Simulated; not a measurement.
# GaBHCl (triplet): wB97M-V, B2PLYP over a scan of the distance Ga2–Cl3, cc-pVDZ, part 2 of 3

Gaussian basis; cc-pVDZ, all electrons in the functionals, frozen cores in the correlation of double hybrids and RPA. The steps go on from the part before.

## Step 9: wB97M-V, 3.822 Å

The input, in.yaml:

```yaml
crystal:
  periodic: [false, false, false]
  atoms:
    - {symbol: B, position_ang: [0.000000, -0.227300, 1.598902]}
    - {symbol: Ga, position_ang: [0.000000, 0.213655, -0.258038]}
    - {symbol: Cl, position_ang: [0.000000, -0.125595, -4.064952]}
    - {symbol: H, position_ang: [0.000000, 0.139241, 2.724089]}
basis:
  gaussian: {orbitals: cc-pVDZ}
magnetization: {spin_polarized: true, initial_magnetization: 2}
hamiltonian: {xc: {name: wB97M-V}}
output: {forces: true, orbitals: {seedname: orbitals}}
```

Command:

```
$ dft run in.yaml --threads 1 --pin off --events-out ev --progress --plain --max-ram 2393MiB
```

Output:

```text
Functional definition: wB97M-V
  name "wB97M-V"
  cite "Mardirossian & Head-Gordon, J. Chem. Phys. 144, 214110 (2016) doi:10.1063/1.4952647"
  cite "Becke, J. Chem. Phys. 107, 8554 (1997) doi:10.1063/1.475007"
  cite "Vydrov & Van Voorhis, J. Chem. Phys. 133, 244103 (2010) doi:10.1063/1.3521275"
  # Of w^i u^j: cxij and so on, Table III.
  parameter omega = 0.3/bohr
  parameter cx = 0.15
  parameter cx01 = 1.007
  parameter cx10 = 0.259
  parameter css00 = 0.443
  parameter css04 = -1.437
  parameter css10 = -4.535
  parameter css20 = -3.390
  parameter css43 = 4.278
  parameter cos00 = 1.000
  parameter cos10 = 1.358
  parameter cos20 = 2.924
  parameter cos21 = -8.812
  parameter cos60 = -1.390
  parameter cos61 = 9.142
  parameter b = 6.0
  parameter c = 0.01
  gx(w, u) = 1 - cx + cx01*u + cx10*w
  gss(w, u) = css00 + css04*u^4 + css10*w + css20*w^2 + css43*w^4*u^3
  gos(w, u) = cos00 + cos10*w + (cos20 + cos21*u)*w^2 + (cos60 + cos61*u)*w^6
  exchange = spin_sum(e_x_unif_sr(omega)*gx(b97_w, b97_u_x)) + cx*exact_x_sr(omega) + exact_x_lr(omega)
  correlation = spin_sum(e_c_pw_mod_same_spin*gss(b97_w, b97_u_same))
      + integral(e_c_pw_mod_opposite_spin*gos(b97_w_opposite, b97_u_opposite)) + vv10(b, c)
695 factors; integrals over basis functions are off by at most 7.1e-4 eV
187 factors; integrals over basis functions are off by at most 3.8e-5 eV
mean field evaluation 1: about -65579.8563 eV, gradient 1.7e1 eV
mean field evaluation 2: about -65503.7253 eV, gradient 7.0e1 eV
mean field evaluation 4: about -65582.6408 eV, gradient 3.2e0 eV
mean field evaluation 8: about -65583.2651 eV, gradient 4.2e-1 eV
mean field evaluation 16: about -65583.2859 eV, gradient 1.7e-2 eV
mean field evaluation 32: about -65583.2859 eV, gradient 1.0e-4 eV
mean field -65583.28592352 eV, -2410.1413037416 hartree, gradient 6.7e-6 eV, S^2 2.193173; 4 other end points of the search recorded, 0 dependent functions left out
the calculation of the forces begins
reference -65583.28596258 eV, -2410.1413051771 hartree; 28, 26 occupied and 36, 38 virtual orbitals, 695 factors
Total energy: -65583.28596258 eV, -2410.1413051771 hartree
Atom 0 at     0.000000    -0.227300     1.598902 Å, force    -0.000000    -0.573254     1.959061 eV/Å
Atom 1 at     0.000000     0.213655    -0.258038 Å, force    -0.000000     0.467923    -3.107097 eV/Å
Atom 2 at     0.000000    -0.125595    -4.064952 Å, force     0.000000     0.059640     0.777846 eV/Å
Atom 3 at     0.000000     0.139241     2.724089 Å, force     0.000000     0.045691     0.370190 eV/Å
Dipole moment:    -0.000000    -0.053317     1.048877 e Å
```

It took 32 s on 1 thread of AMD EPYC 7R43, shared host; peak memory 0.31 GiB.

From the report: ⟨S²⟩ of the determinant 2.193 (pure triplet: 2.00).

From 2.110 Å: +81.4 kcal/mol.

## Step 10: wB97M-V, 4.637 Å

The input, in.yaml:

```yaml
crystal:
  periodic: [false, false, false]
  atoms:
    - {symbol: B, position_ang: [0.000000, -0.209215, 1.801847]}
    - {symbol: Ga, position_ang: [0.000000, 0.231740, -0.055093]}
    - {symbol: Cl, position_ang: [0.000000, -0.179851, -4.673789]}
    - {symbol: H, position_ang: [0.000000, 0.157326, 2.927034]}
basis:
  gaussian: {orbitals: cc-pVDZ}
magnetization: {spin_polarized: true, initial_magnetization: 2}
hamiltonian: {xc: {name: wB97M-V}}
output: {orbitals: {seedname: orbitals}}
```

The command is unchanged.

Output (excerpt; [...] marks lines left out):

```text
Functional definition: wB97M-V
  name "wB97M-V"
  cite "Mardirossian & Head-Gordon, J. Chem. Phys. 144, 214110 (2016) doi:10.1063/1.4952647"
  cite "Becke, J. Chem. Phys. 107, 8554 (1997) doi:10.1063/1.475007"
  cite "Vydrov & Van Voorhis, J. Chem. Phys. 133, 244103 (2010) doi:10.1063/1.3521275"
  # Of w^i u^j: cxij and so on, Table III.
[...]
  gx(w, u) = 1 - cx + cx01*u + cx10*w
[...]
695 factors; integrals over basis functions are off by at most 7.1e-4 eV
187 factors; integrals over basis functions are off by at most 4.3e-5 eV
[...]
mean field -65582.95434581 eV, -2410.1291184856 hartree, gradient 5.2e-6 eV, S^2 2.211788; 4 other end points of the search recorded, 0 dependent functions left out
reference -65582.95438597 eV, -2410.1291199613 hartree; 28, 26 occupied and 36, 38 virtual orbitals, 695 factors
Total energy: -65582.95438597 eV, -2410.1291199613 hartree
```

It took 32 s on 1 thread of AMD EPYC 7R43, shared host; peak memory 0.32 GiB.

From the report: ⟨S²⟩ of the determinant 2.212 (pure triplet: 2.00).

From 2.110 Å: +89.0 kcal/mol.

## Step 11: wB97M-V, 5.582 Å

The input, in.yaml:

```yaml
crystal:
  periodic: [false, false, false]
  atoms:
    - {symbol: B, position_ang: [0.000000, -0.188245, 2.037165]}
    - {symbol: Ga, position_ang: [0.000000, 0.252710, 0.180225]}
    - {symbol: Cl, position_ang: [0.000000, -0.242761, -5.379742]}
    - {symbol: H, position_ang: [0.000000, 0.178296, 3.162352]}
basis:
  gaussian: {orbitals: cc-pVDZ}
magnetization: {spin_polarized: true, initial_magnetization: 2}
hamiltonian: {xc: {name: wB97M-V}}
output: {orbitals: {seedname: orbitals}}
```

The command is unchanged.

Output (excerpt; [...] marks lines left out):

```text
Functional definition: wB97M-V
  name "wB97M-V"
  cite "Mardirossian & Head-Gordon, J. Chem. Phys. 144, 214110 (2016) doi:10.1063/1.4952647"
  cite "Becke, J. Chem. Phys. 107, 8554 (1997) doi:10.1063/1.475007"
  cite "Vydrov & Van Voorhis, J. Chem. Phys. 133, 244103 (2010) doi:10.1063/1.3521275"
  # Of w^i u^j: cxij and so on, Table III.
[...]
  gx(w, u) = 1 - cx + cx01*u + cx10*w
[...]
695 factors; integrals over basis functions are off by at most 7.1e-4 eV
186 factors; integrals over basis functions are off by at most 4.5e-5 eV
[...]
mean field -65582.89481488 eV, -2410.1269307641 hartree, gradient 7.3e-6 eV, S^2 2.228780; 4 other end points of the search recorded, 0 dependent functions left out
reference -65582.89485687 eV, -2410.1269323071 hartree; 28, 26 occupied and 36, 38 virtual orbitals, 695 factors
Total energy: -65582.89485687 eV, -2410.1269323071 hartree
```

Wall time 44 s (1 thread of AMD EPYC 7R43, shared host); peak memory 0.32 GiB.

From the report: ⟨S²⟩ of the determinant 2.229 (pure triplet: 2.00).

From 2.110 Å: +90.4 kcal/mol.

## Step 12: wB97M-V, 7.230 Å

The input, in.yaml:

```yaml
crystal:
  periodic: [false, false, false]
  atoms:
    - {symbol: B, position_ang: [0.000000, -0.151675, 2.447539]}
    - {symbol: Ga, position_ang: [0.000000, 0.289280, 0.590599]}
    - {symbol: Cl, position_ang: [0.000000, -0.352472, -6.610863]}
    - {symbol: H, position_ang: [0.000000, 0.214866, 3.572726]}
basis:
  gaussian: {orbitals: cc-pVDZ}
magnetization: {spin_polarized: true, initial_magnetization: 2}
hamiltonian: {xc: {name: wB97M-V}}
output: {forces: true, orbitals: {seedname: orbitals}}
```

The command is unchanged.

Output:

```text
Functional definition: wB97M-V
  name "wB97M-V"
  cite "Mardirossian & Head-Gordon, J. Chem. Phys. 144, 214110 (2016) doi:10.1063/1.4952647"
  cite "Becke, J. Chem. Phys. 107, 8554 (1997) doi:10.1063/1.475007"
  cite "Vydrov & Van Voorhis, J. Chem. Phys. 133, 244103 (2010) doi:10.1063/1.3521275"
  # Of w^i u^j: cxij and so on, Table III.
  parameter omega = 0.3/bohr
  parameter cx = 0.15
  parameter cx01 = 1.007
  parameter cx10 = 0.259
  parameter css00 = 0.443
  parameter css04 = -1.437
  parameter css10 = -4.535
  parameter css20 = -3.390
  parameter css43 = 4.278
  parameter cos00 = 1.000
  parameter cos10 = 1.358
  parameter cos20 = 2.924
  parameter cos21 = -8.812
  parameter cos60 = -1.390
  parameter cos61 = 9.142
  parameter b = 6.0
  parameter c = 0.01
  gx(w, u) = 1 - cx + cx01*u + cx10*w
  gss(w, u) = css00 + css04*u^4 + css10*w + css20*w^2 + css43*w^4*u^3
  gos(w, u) = cos00 + cos10*w + (cos20 + cos21*u)*w^2 + (cos60 + cos61*u)*w^6
  exchange = spin_sum(e_x_unif_sr(omega)*gx(b97_w, b97_u_x)) + cx*exact_x_sr(omega) + exact_x_lr(omega)
  correlation = spin_sum(e_c_pw_mod_same_spin*gss(b97_w, b97_u_same))
      + integral(e_c_pw_mod_opposite_spin*gos(b97_w_opposite, b97_u_opposite)) + vv10(b, c)
695 factors; integrals over basis functions are off by at most 7.1e-4 eV
188 factors; integrals over basis functions are off by at most 4.9e-5 eV
mean field evaluation 1: about -65577.5763 eV, gradient 1.7e1 eV
mean field evaluation 2: about -65342.2750 eV, gradient 6.9e1 eV
mean field evaluation 4: about -65579.3731 eV, gradient 6.7e0 eV
mean field evaluation 8: about -65579.3732 eV, gradient 6.7e0 eV
mean field evaluation 16: about -65582.8816 eV, gradient 9.6e-2 eV
mean field evaluation 32: about -65582.8824 eV, gradient 5.1e-8 eV
mean field evaluation 64: about -65582.8824 eV, gradient 2.1e-10 eV
mean field -65582.88243444 eV, -2410.1264757915 hartree, gradient 2.1e-10 eV, S^2 2.236569; 4 other end points of the search recorded, 0 dependent functions left out
the calculation of the forces begins
reference -65582.88248041 eV, -2410.1264774808 hartree; 28, 26 occupied and 36, 38 virtual orbitals, 695 factors
Total energy: -65582.88248041 eV, -2410.1264774808 hartree
Atom 0 at     0.000000    -0.151675     2.447539 Å, force     0.000000    -0.773130     2.223197 eV/Å
Atom 1 at     0.000000     0.289280     0.590599 Å, force    -0.000000     0.631865    -2.711467 eV/Å
Atom 2 at     0.000000    -0.352472    -6.610863 Å, force     0.000000     0.000335     0.001988 eV/Å
Atom 3 at     0.000000     0.214866     3.572726 Å, force    -0.000000     0.140931     0.486281 eV/Å
Dipole moment:     0.000000    -0.136535     0.117684 e Å
```

Run time: 73 s. Hardware: 1 thread of AMD EPYC 7R43, shared host; peak memory 0.32 GiB.

From the report: ⟨S²⟩ of the determinant 2.237 (pure triplet: 2.00).

From 2.110 Å: +90.7 kcal/mol.

## Step 13: B2PLYP, 1.682 Å

The input, in.yaml:

```yaml
crystal:
  periodic: [false, false, false]
  atoms:
    - {symbol: B, position_ang: [0.000000, -0.354325, 2.167341]}
    - {symbol: Ga, position_ang: [0.000000, 0.086630, 0.310401]}
    - {symbol: Cl, position_ang: [0.000000, -0.062669, -1.364960]}
    - {symbol: H, position_ang: [0.000000, 0.012216, 3.292528]}
basis:
  gaussian: {orbitals: cc-pVDZ}
magnetization: {spin_polarized: true, initial_magnetization: 2}
hamiltonian: {xc: {name: B2PLYP}}
correlation: {electrons: outside_noble_gas}
```

Same command.

Output (excerpt; [...] marks lines left out):

```text
Functional definition: B2PLYP
  name "B2PLYP"
  cite "Grimme, J. Chem. Phys. 124, 034108 (2006) doi:10.1063/1.2148954"
  cite "Becke, Phys. Rev. A 38, 3098 (1988) doi:10.1103/PhysRevA.38.3098"
  cite "Lee, Yang & Parr, Phys. Rev. B 37, 785 (1988) doi:10.1103/PhysRevB.37.785"
[...]
699 factors; integrals over basis functions are off by at most 1.3e-3 eV
[...]
mean field -65568.71231433 eV, -2409.6057334820 hartree, gradient 1.7e-6 eV, S^2 2.008811; 0 other end points of the search recorded, 0 dependent functions left out
20 core orbitals not correlated: weight in the atoms' cores, before any rotation towards them, 0.626 or more for the frozen orbitals, at most 0.359 for the correlated occupied ones
reference -65568.71244831 eV, -2409.6057384057 hartree; 8, 6 occupied and 36, 38 virtual orbitals, 699 factors
second order -8.11892298 eV of doubles, -0.00000000 eV of singles
Total energy: -65570.90455751 eV, -2409.6862969331 hartree
```

It took 3.5 s on 1 thread of AMD EPYC 7R43, shared host.

From the report: ⟨S²⟩ of the determinant 2.009 (pure triplet: 2.00).

## Step 14: B2PLYP, 1.919 Å

The input, in.yaml:

```yaml
crystal:
  periodic: [false, false, false]
  atoms:
    - {symbol: B, position_ang: [0.000000, -0.347950, 2.238876]}
    - {symbol: Ga, position_ang: [0.000000, 0.093005, 0.381936]}
    - {symbol: Cl, position_ang: [0.000000, -0.077331, -1.529489]}
    - {symbol: H, position_ang: [0.000000, 0.018591, 3.364063]}
basis:
  gaussian: {orbitals: cc-pVDZ}
magnetization: {spin_polarized: true, initial_magnetization: 2}
hamiltonian: {xc: {name: B2PLYP}}
correlation: {electrons: outside_noble_gas}
```

Same command.

Output (excerpt; [...] marks lines left out):

```text
Functional definition: B2PLYP
  name "B2PLYP"
  cite "Grimme, J. Chem. Phys. 124, 034108 (2006) doi:10.1063/1.2148954"
  cite "Becke, Phys. Rev. A 38, 3098 (1988) doi:10.1103/PhysRevA.38.3098"
  cite "Lee, Yang & Parr, Phys. Rev. B 37, 785 (1988) doi:10.1103/PhysRevB.37.785"
[...]
700 factors; integrals over basis functions are off by at most 6.0e-4 eV
[...]
mean field -65571.71484756 eV, -2409.7160745431 hartree, gradient 4.3e-6 eV, S^2 2.009433; 0 other end points of the search recorded, 0 dependent functions left out
20 core orbitals not correlated: weight in the atoms' cores, before any rotation towards them, 0.796 or more for the frozen orbitals, at most 0.197 for the correlated occupied ones
reference -65571.71498202 eV, -2409.7160794845 hartree; 8, 6 occupied and 36, 38 virtual orbitals, 700 factors
second order -8.20583647 eV of doubles, -0.00000000 eV of singles
Total energy: -65573.93055787 eV, -2409.7975003950 hartree
```

Wall time 3.8 s (1 thread of AMD EPYC 7R43, shared host).

From the report: ⟨S²⟩ of the determinant 2.009 (pure triplet: 2.00).

## Step 15: B2PLYP, 2.110 Å

The input, in.yaml:

```yaml
crystal:
  periodic: [false, false, false]
  atoms:
    - {symbol: B, position_ang: [0.000000, -0.342826, 2.296381]}
    - {symbol: Ga, position_ang: [0.000000, 0.098129, 0.439441]}
    - {symbol: Cl, position_ang: [0.000000, -0.089117, -1.661752]}
    - {symbol: H, position_ang: [0.000000, 0.023715, 3.421568]}
basis:
  gaussian: {orbitals: cc-pVDZ}
magnetization: {spin_polarized: true, initial_magnetization: 2}
hamiltonian: {xc: {name: B2PLYP}}
correlation: {electrons: outside_noble_gas}
```

Launched as before.

Output (excerpt; [...] marks lines left out):

```text
Functional definition: B2PLYP
  name "B2PLYP"
  cite "Grimme, J. Chem. Phys. 124, 034108 (2006) doi:10.1063/1.2148954"
  cite "Becke, Phys. Rev. A 38, 3098 (1988) doi:10.1103/PhysRevA.38.3098"
  cite "Lee, Yang & Parr, Phys. Rev. B 37, 785 (1988) doi:10.1103/PhysRevB.37.785"
[...]
697 factors; integrals over basis functions are off by at most 6.3e-4 eV
[...]
mean field -65572.25931911 eV, -2409.7360835036 hartree, gradient 4.9e-6 eV, S^2 2.010032; 0 other end points of the search recorded, 0 dependent functions left out
20 core orbitals not correlated: weight in the atoms' cores, before any rotation towards them, 0.932 or more for the frozen orbitals, at most 0.064 for the correlated occupied ones
reference -65572.25945449 eV, -2409.7360884789 hartree; 8, 6 occupied and 36, 38 virtual orbitals, 697 factors
second order -8.26379402 eV of doubles, -0.00000000 eV of singles
Total energy: -65574.49067888 eV, -2409.8180844627 hartree
```

It took 4.2 s on 1 thread of AMD EPYC 7R43, shared host.

From the report: ⟨S²⟩ of the determinant 2.010 (pure triplet: 2.00).

## Step 16: B2PLYP, 2.287 Å

The input, in.yaml:

```yaml
crystal:
  periodic: [false, false, false]
  atoms:
    - {symbol: B, position_ang: [0.000000, -0.338052, 2.349951]}
    - {symbol: Ga, position_ang: [0.000000, 0.102903, 0.493011]}
    - {symbol: Cl, position_ang: [0.000000, -0.100097, -1.784962]}
    - {symbol: H, position_ang: [0.000000, 0.028489, 3.475138]}
basis:
  gaussian: {orbitals: cc-pVDZ}
magnetization: {spin_polarized: true, initial_magnetization: 2}
hamiltonian: {xc: {name: B2PLYP}}
correlation: {electrons: outside_noble_gas}
```

Same command.

Output (excerpt; [...] marks lines left out):

```text
Functional definition: B2PLYP
  name "B2PLYP"
  cite "Grimme, J. Chem. Phys. 124, 034108 (2006) doi:10.1063/1.2148954"
  cite "Becke, Phys. Rev. A 38, 3098 (1988) doi:10.1103/PhysRevA.38.3098"
  cite "Lee, Yang & Parr, Phys. Rev. B 37, 785 (1988) doi:10.1103/PhysRevB.37.785"
[...]
695 factors; integrals over basis functions are off by at most 6.6e-4 eV
[...]
mean field -65572.12801081 eV, -2409.7312580127 hartree, gradient 4.1e-6 eV, S^2 2.010674; 0 other end points of the search recorded, 0 dependent functions left out
20 core orbitals not correlated: weight in the atoms' cores, before any rotation towards them, 0.980 or more for the frozen orbitals, at most 0.018 for the correlated occupied ones
reference -65572.12814610 eV, -2409.7312629845 hartree; 8, 6 occupied and 36, 38 virtual orbitals, 695 factors
second order -8.30628666 eV of doubles, -0.00000000 eV of singles
Total energy: -65574.37084350 eV, -2409.8136805937 hartree
```

Wall time 3.7 s (1 thread of AMD EPYC 7R43, shared host).

From the report: ⟨S²⟩ of the determinant 2.011 (pure triplet: 2.00).

From 2.110 Å: +2.8 kcal/mol.

(Continued in part 3 of 3.)
